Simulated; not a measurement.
# C₇H₁₀: one molecule under many settings, part 2 of 2

Gaussian basis; the settings change from run to run. Earlier steps stand in the parts before.

### Step 6. revPBE/aug-pcseg-2

This run has high accuracy.

in.yaml

```yaml
crystal:
  periodic: [false, false, false]
  atoms:
    - {symbol: C, position_ang: [-0.459505, -2.133187, 0.379536]}
    - {symbol: C, position_ang: [-0.040535, -0.876703, 0.259485]}
    - {symbol: C, position_ang: [1.381526, -0.407525, 0.443783]}
    - {symbol: C, position_ang: [1.446657, 0.891130, -0.359087]}
    - {symbol: C, position_ang: [0.059551, 1.498259, -0.152554]}
    - {symbol: C, position_ang: [-0.857361, 0.300885, -0.109097]}
    - {symbol: C, position_ang: [-2.157841, 0.315299, -0.387027]}
    - {symbol: H, position_ang: [0.226985, -2.933287, 0.631344]}
    - {symbol: H, position_ang: [-1.497761, -2.406642, 0.229804]}
    - {symbol: H, position_ang: [2.115740, -1.154696, 0.138698]}
    - {symbol: H, position_ang: [1.556745, -0.192360, 1.505317]}
    - {symbol: H, position_ang: [2.256513, 1.551326, -0.044486]}
    - {symbol: H, position_ang: [1.594639, 0.662205, -1.418753]}
    - {symbol: H, position_ang: [-0.226286, 2.221603, -0.917725]}
    - {symbol: H, position_ang: [0.025167, 2.015499, 0.814476]}
    - {symbol: H, position_ang: [-2.762441, -0.583340, -0.341365]}
    - {symbol: H, position_ang: [-2.661785, 1.231532, -0.672329]}
basis:
  gaussian: {orbitals: aug-pcseg-2}
hamiltonian: {xc: {name: revPBE}}
accuracy: high
output: {forces: true}
```

Launch:

```bash
dft run in.yaml --threads 2 --pin off --events-out ev --progress --plain --max-ram 22528MiB --backend cuda --devices 0, --max-vram 18GiB
```

Log, cut to the lines that bear on the results:

```text
Functional definition: revPBE
  name "revPBE"
  cite "Zhang & Yang, Phys. Rev. Lett. 80, 890 (1998) doi:10.1103/PhysRevLett.80.890"
  cite "Perdew, Burke & Ernzerhof, Phys. Rev. Lett. 77, 3865 (1996) doi:10.1103/PhysRevLett.77.3865"
[...]
7952 factors; integrals over basis functions are off by at most 3.4e-9 eV
[...]
mean field -7421.71763375 eV, -272.7430924193 hartree, gradient 6.1e-8 eV, S^2 0.000000; 0 other end points of the search recorded, 2 dependent functions left out
[...]
reference -7421.71764671 eV, -272.7430928955 hartree; 26, 26 occupied and 524, 524 virtual orbitals, 7952 factors
Total energy: -7421.71764671 eV, -272.7430928955 hartree
Atom 0 at    -0.459505    -2.133187     0.379536 Å, force    -0.185696    -0.627404     0.072240 eV/Å
Atom 1 at    -0.040535    -0.876703     0.259485 Å, force     0.067996     0.365891    -0.024311 eV/Å
[...]
Atom 7 at     0.226985    -2.933287     0.631344 Å, force     0.131236    -0.213225     0.058782 eV/Å
Atom 8 at    -1.497761    -2.406642     0.229804 Å, force    -0.221792    -0.110214    -0.024196 eV/Å
Atom 9 at     2.115740    -1.154696     0.138698 Å, force     0.183875    -0.167856    -0.045519 eV/Å
Atom 10 at     1.556745    -0.192360     1.505317 Å, force     0.065989     0.032225     0.244653 eV/Å
Atom 11 at     2.256513     1.551326    -0.044486 Å, force     0.200212     0.156353     0.055743 eV/Å
Atom 12 at     1.594639     0.662205    -1.418753 Å, force     0.057727    -0.035495    -0.241392 eV/Å
Atom 13 at    -0.226286     2.221603    -0.917725 Å, force    -0.062960     0.188187    -0.156924 eV/Å
Atom 14 at     0.025167     2.015499     0.814476 Å, force    -0.013115     0.146225     0.208826 eV/Å
Atom 15 at    -2.762441    -0.583340    -0.341365 Å, force    -0.176846    -0.174914    -0.003845 eV/Å
Atom 16 at    -2.661785     1.231532    -0.672329 Å, force    -0.152339     0.195249    -0.069221 eV/Å
Dipole moment:     0.129194     0.092797     0.010188 e Å
```

It took 21 s on 1 × H100 (card shared with other runs) with 2 threads of AMD EPYC 7R13, shared host; peak host memory 2 GiB.

Largest force 0.658 eV/Å, dipole 0.77 D.

### Step 7. PBEsol/aug-pcseg-2

Set apart from the defaults: a point charge of 1.00 e beside it, D3(BJ) with three-body dispersion, the search for lower states set to off.

in.yaml, as its differences from that of step 6:

```diff
@@ -21,5 +21,5 @@
 basis:
-  gaussian: {orbitals: aug-pcseg-2}
-hamiltonian: {xc: {name: revPBE}}
-accuracy: high
+  gaussian: {orbitals: aug-pcseg-2, point_charges: [{charge: 1.00, position_ang: [6.097, -0.431, 0.107]}]}
+hamiltonian: {xc: {name: PBEsol}, dispersion: d3bjatm}
+scf: {lower_state_search: off}
 output: {forces: true}
```

Same command.

Log, cut to the lines that bear on the results:

```text
Functional definition: PBEsol
  name "PBEsol"
  cite "Perdew et al., Phys. Rev. Lett. 100, 136406 (2008) doi:10.1103/PhysRevLett.100.136406"
  cite "Perdew, Burke & Ernzerhof, Phys. Rev. Lett. 77, 3865 (1996) doi:10.1103/PhysRevLett.77.3865"
  parent pbesol
[...]
2030 factors; their error is unknown
[...]
mean field -7381.44451358 eV, -271.2630825513 hartree, gradient 3.6e-6 eV, S^2 0.000000; 0 other end points of the search recorded, 2 dependent functions left out
[...]
reference -7381.44460173 eV, -271.2630857907 hartree; 26, 26 occupied and 524, 524 virtual orbitals, 2030 factors
Total energy: -7381.61037733 eV, -271.2691779317 hartree
Atom 0 at    -0.459505    -2.133187     0.379536 Å, force     0.013387    -0.162708     0.027925 eV/Å
Atom 1 at    -0.040535    -0.876703     0.259485 Å, force    -0.019291     0.353322    -0.088585 eV/Å
[...]
Atom 9 at     2.115740    -1.154696     0.138698 Å, force     0.243158    -0.371572    -0.140269 eV/Å
Atom 10 at     1.556745    -0.192360     1.505317 Å, force     0.025457     0.067237     0.339218 eV/Å
Atom 11 at     2.256513     1.551326    -0.044486 Å, force     0.264318     0.306868     0.127218 eV/Å
Atom 12 at     1.594639     0.662205    -1.418753 Å, force     0.012738    -0.065269    -0.335672 eV/Å
Atom 13 at    -0.226286     2.221603    -0.917725 Å, force    -0.068606     0.206535    -0.202826 eV/Å
Atom 14 at     0.025167     2.015499     0.814476 Å, force    -0.004154     0.155724     0.264573 eV/Å
Atom 15 at    -2.762441    -0.583340    -0.341365 Å, force    -0.188194    -0.282099     0.024615 eV/Å
Atom 16 at    -2.661785     1.231532    -0.672329 Å, force    -0.156437     0.269624    -0.085534 eV/Å
Dipole moment:    -0.275316     0.108447    -0.006189 e Å
Checks for a lower state left out: stability, starts, cluster_reference, orbital_swaps, neighbouring_geometries, increment
```

Wall time 7 s (1 × H100 (card shared with other runs) with 2 threads of AMD EPYC 7R13, shared host); peak host memory 1.5 GiB.

Largest force 0.527 eV/Å, dipole 1.42 D.

### Step 8. BHLYP/def2-TZVP

This run has relativity set to scalar.

in.yaml, as its differences from that of step 7:

```diff
@@ -21,5 +21,3 @@
 basis:
-  gaussian: {orbitals: aug-pcseg-2, point_charges: [{charge: 1.00, position_ang: [6.097, -0.431, 0.107]}]}
-hamiltonian: {xc: {name: PBEsol}, dispersion: d3bjatm}
-scf: {lower_state_search: off}
-output: {forces: true}
+  gaussian: {orbitals: def2-TZVP}
+hamiltonian: {xc: {name: BHLYP}, pseudopotentials: {relativity: scalar}}
```

The command is unchanged.

Log:

```text
Functional definition: BHLYP
  name "BHLYP"
  cite "Becke, J. Chem. Phys. 98, 1372 (1993) doi:10.1063/1.464304"
  cite "Becke, Phys. Rev. A 38, 3098 (1988) doi:10.1103/PhysRevA.38.3098"
  cite "Lee, Yang & Parr, Phys. Rev. B 37, 785 (1988) doi:10.1103/PhysRevB.37.785"
  parameter a = 0.5
  exchange = (1 - a)*b88_x + a*exact_x
  correlation = lyp_c
1987 factors; their error is unknown
mean field evaluation 1: about -7412.8082 eV, gradient 6.1e1 eV
mean field evaluation 2: about -7414.9060 eV, gradient 5.3e1 eV
mean field evaluation 4: about -7421.7576 eV, gradient 3.9e0 eV
mean field evaluation 8: about -7421.8020 eV, gradient 3.8e-2 eV
mean field evaluation 16: about -7421.8147 eV, gradient 9.2e-5 eV
mean field -7421.81474235 eV, -272.7466610946 hartree, gradient 4.6e-5 eV, S^2 0.000000; 0 other end points of the search recorded, 0 dependent functions left out
reference -7421.81494930 eV, -272.7466687001 hartree; 26, 26 occupied and 251, 251 virtual orbitals, 1987 factors
Total energy: -7421.81494930 eV, -272.7466687001 hartree
Relativity: scalar
```

Wall time 1.8 s (1 × H100 (card shared with other runs) with 2 threads of AMD EPYC 7R13, shared host); peak host memory 0.82 GiB.

### Step 9. B3LYP5/def2-SVP

Set apart from the defaults: density fitting with def2-universal-jkfit.

in.yaml, as its differences from that of step 8:

```diff
@@ -21,3 +21,3 @@
 basis:
-  gaussian: {orbitals: def2-TZVP}
-hamiltonian: {xc: {name: BHLYP}, pseudopotentials: {relativity: scalar}}
+  gaussian: {orbitals: def2-SVP, fitting: {mean_field: def2-universal-jkfit}}
+hamiltonian: {xc: {name: B3LYP5}}
```

Launch:

```bash
dft run in.yaml --threads 2 --pin off --events-out ev --progress --plain --max-ram 22528MiB --backend cpu
```

Log, cut to the lines that bear on the results:

```text
Functional definition: B3LYP5
  name "B3LYP5"
  cite "Stephens, Devlin, Chabalowski & Frisch, J. Phys. Chem. 98, 11623 (1994) doi:10.1021/j100096a001"
  cite "Becke, Phys. Rev. A 38, 3098 (1988) doi:10.1103/PhysRevA.38.3098"
  cite "Lee, Yang & Parr, Phys. Rev. B 37, 785 (1988) doi:10.1103/PhysRevB.37.785"
  cite "Vosko, Wilk & Nusair, Can. J. Phys. 58, 1200 (1980) doi:10.1139/p80-159"
[...]
705 factors; integrals over basis functions are off by at most 2.2e-1 eV
[...]
mean field -7410.76790759 eV, -272.3406974051 hartree, gradient 8.1e-5 eV, S^2 0.000000; 0 other end points of the search recorded, 0 dependent functions left out
reference -7410.76815673 eV, -272.3407065608 hartree; 26, 26 occupied and 122, 122 virtual orbitals, 705 factors
Total energy: -7410.76815673 eV, -272.3407065608 hartree
```

Run time: 2.1 s. Hardware: 2 threads of AMD EPYC 7R13, shared host; peak memory 0.25 GiB.

### Step 10. SVWN5/def2-mTZVPP

Set apart from the defaults: unrestricted orbitals, coordinates scaled by 0.92, the search for lower states set to full.

in.yaml

```yaml
crystal:
  periodic: [false, false, false]
  atoms:
    - {symbol: C, position_ang: [-0.422744, -1.962532, 0.349173]}
    - {symbol: C, position_ang: [-0.037292, -0.806566, 0.238726]}
    - {symbol: C, position_ang: [1.271004, -0.374923, 0.408280]}
    - {symbol: C, position_ang: [1.330924, 0.819840, -0.330360]}
    - {symbol: C, position_ang: [0.054787, 1.378398, -0.140350]}
    - {symbol: C, position_ang: [-0.788772, 0.276814, -0.100369]}
    - {symbol: C, position_ang: [-1.985214, 0.290075, -0.356065]}
    - {symbol: H, position_ang: [0.208827, -2.698624, 0.580837]}
    - {symbol: H, position_ang: [-1.377940, -2.214110, 0.211420]}
    - {symbol: H, position_ang: [1.946481, -1.062320, 0.127602]}
    - {symbol: H, position_ang: [1.432205, -0.176971, 1.384892]}
    - {symbol: H, position_ang: [2.075992, 1.427220, -0.040927]}
    - {symbol: H, position_ang: [1.467068, 0.609229, -1.305253]}
    - {symbol: H, position_ang: [-0.208183, 2.043875, -0.844307]}
    - {symbol: H, position_ang: [0.023154, 1.854259, 0.749318]}
    - {symbol: H, position_ang: [-2.541445, -0.536672, -0.314056]}
    - {symbol: H, position_ang: [-2.448842, 1.133009, -0.618542]}
basis:
  gaussian: {orbitals: def2-mTZVPP}
magnetization: {spin_polarized: true, initial_magnetization: 0}
hamiltonian: {xc: {name: SVWN5}}
scf: {lower_state_search: full}
output: {forces: true}
```

The command is unchanged.

Log, cut to the lines that bear on the results:

```text
Functional definition: SVWN5
  name "SVWN5"
  cite "Dirac, Proc. Camb. Phil. Soc. 26, 376 (1930) doi:10.1017/S0305004100016108"
  cite "Slater, Phys. Rev. 81, 385 (1951) doi:10.1103/PhysRev.81.385"
  cite "Vosko, Wilk & Nusair, Can. J. Phys. 58, 1200 (1980) doi:10.1139/p80-159"
[...]
1868 factors; their error is unknown
[...]
mean field -7350.04828832 eV, -270.1092925540 hartree, gradient 1.2e-5 eV, S^2 0.000000; 0 other end points of the search recorded, 0 dependent functions left out
[...]
reference -7350.04832504 eV, -270.1092939035 hartree; 26, 26 occupied and 157, 157 virtual orbitals, 1868 factors
Total energy: -7350.04832504 eV, -270.1092939035 hartree
Atom 0 at    -0.422744    -1.962532     0.349173 Å, force    -1.422301    -4.282661     0.422557 eV/Å
Atom 1 at    -0.037292    -0.806566     0.238726 Å, force     1.300600     2.489652     0.066010 eV/Å
[...]
Atom 7 at     0.208827    -2.698624     0.580837 Å, force     2.659770    -3.295956     0.994722 eV/Å
Atom 8 at    -1.377940    -2.214110     0.211420 Å, force    -4.177681    -1.201002    -0.584990 eV/Å
Atom 9 at     1.946481    -1.062320     0.127602 Å, force     2.893902    -2.899849    -0.993562 eV/Å
Atom 10 at     1.432205    -0.176971     1.384892 Å, force     0.707346     0.737612     4.005898 eV/Å
Atom 11 at     2.075992     1.427220    -0.040927 Å, force     3.206618     2.545868     1.027626 eV/Å
Atom 12 at     1.467068     0.609229    -1.305253 Å, force     0.656913    -0.809799    -4.044277 eV/Å
Atom 13 at    -0.208183     2.043875    -0.844307 Å, force    -1.144174     2.921705    -2.814971 eV/Å
Atom 14 at     0.023154     1.854259     0.749318 Å, force    -0.176973     2.012074     3.606913 eV/Å
Atom 15 at    -2.541445    -0.536672    -0.314056 Å, force    -2.526091    -3.581996     0.159278 eV/Å
Atom 16 at    -2.448842     1.133009    -0.618542 Å, force    -2.130109     3.609522    -1.166511 eV/Å
Dipole moment:     0.153979     0.113270     0.020670 e Å
```

It took 3.7 s on 2 threads of AMD EPYC 7R13, shared host; peak memory 0.3 GiB.

Largest force 4.532 eV/Å, dipole 0.92 D, ⟨S²⟩ 0.000.

### Step 11. The runs in one table

```
             level  charge  multiplicity               geometry  functions  energy (eV)   time
   BLYP/def2-TZVPD       0             1                relaxed        349    -7420.852  4.2 s
    r2SCAN0/STO-3G       0             3                relaxed         45    -7323.999  4.5 s
 PBE0-DH/6-31++G**       0             3                relaxed        193    -7409.415   72 s
    HF/def2-mTZVPP      -1             2                 scaled        183    -7366.351  4.9 s
revPBE/aug-pcseg-2       0             1                relaxed        552    -7421.718   21 s
PBEsol/aug-pcseg-2       0             1  relaxed, point charge        552    -7381.610    7 s
   BHLYP/def2-TZVP       0             1                relaxed        277    -7421.815  1.8 s
   B3LYP5/def2-SVP       0             1                relaxed        148    -7410.768  2.1 s
 SVWN5/def2-mTZVPP       0             1                 scaled        183    -7350.048  3.7 s
```

### Step 12. Summary of results

The summary covers parts 1 to 2.

| quantity | value |
| --- | --- |
| runs | 9 |
| quickest | BHLYP/def2-TZVP, 1.8 s |
| slowest | PBE0-DH/6-31++G**, 72 s |
| spread of total energies, same state and geometry | 11.0 eV |
| dipole, same state and geometry | 0.76 to 0.77 D |

PBE0-DH/6-31++G** took 41 times as long as BHLYP/def2-TZVP. The jobs differ in tasks and options as well as level. The totals spread over 11 eV; they can't be compared across methods or bases. At the PBE0-D4/def2-TZVP geometry and in the same state, runs without warnings or point charges leave forces up to 0.66 eV/Å (revPBE/aug-pcseg-2), against 4.5 eV/Å where the atoms were moved.
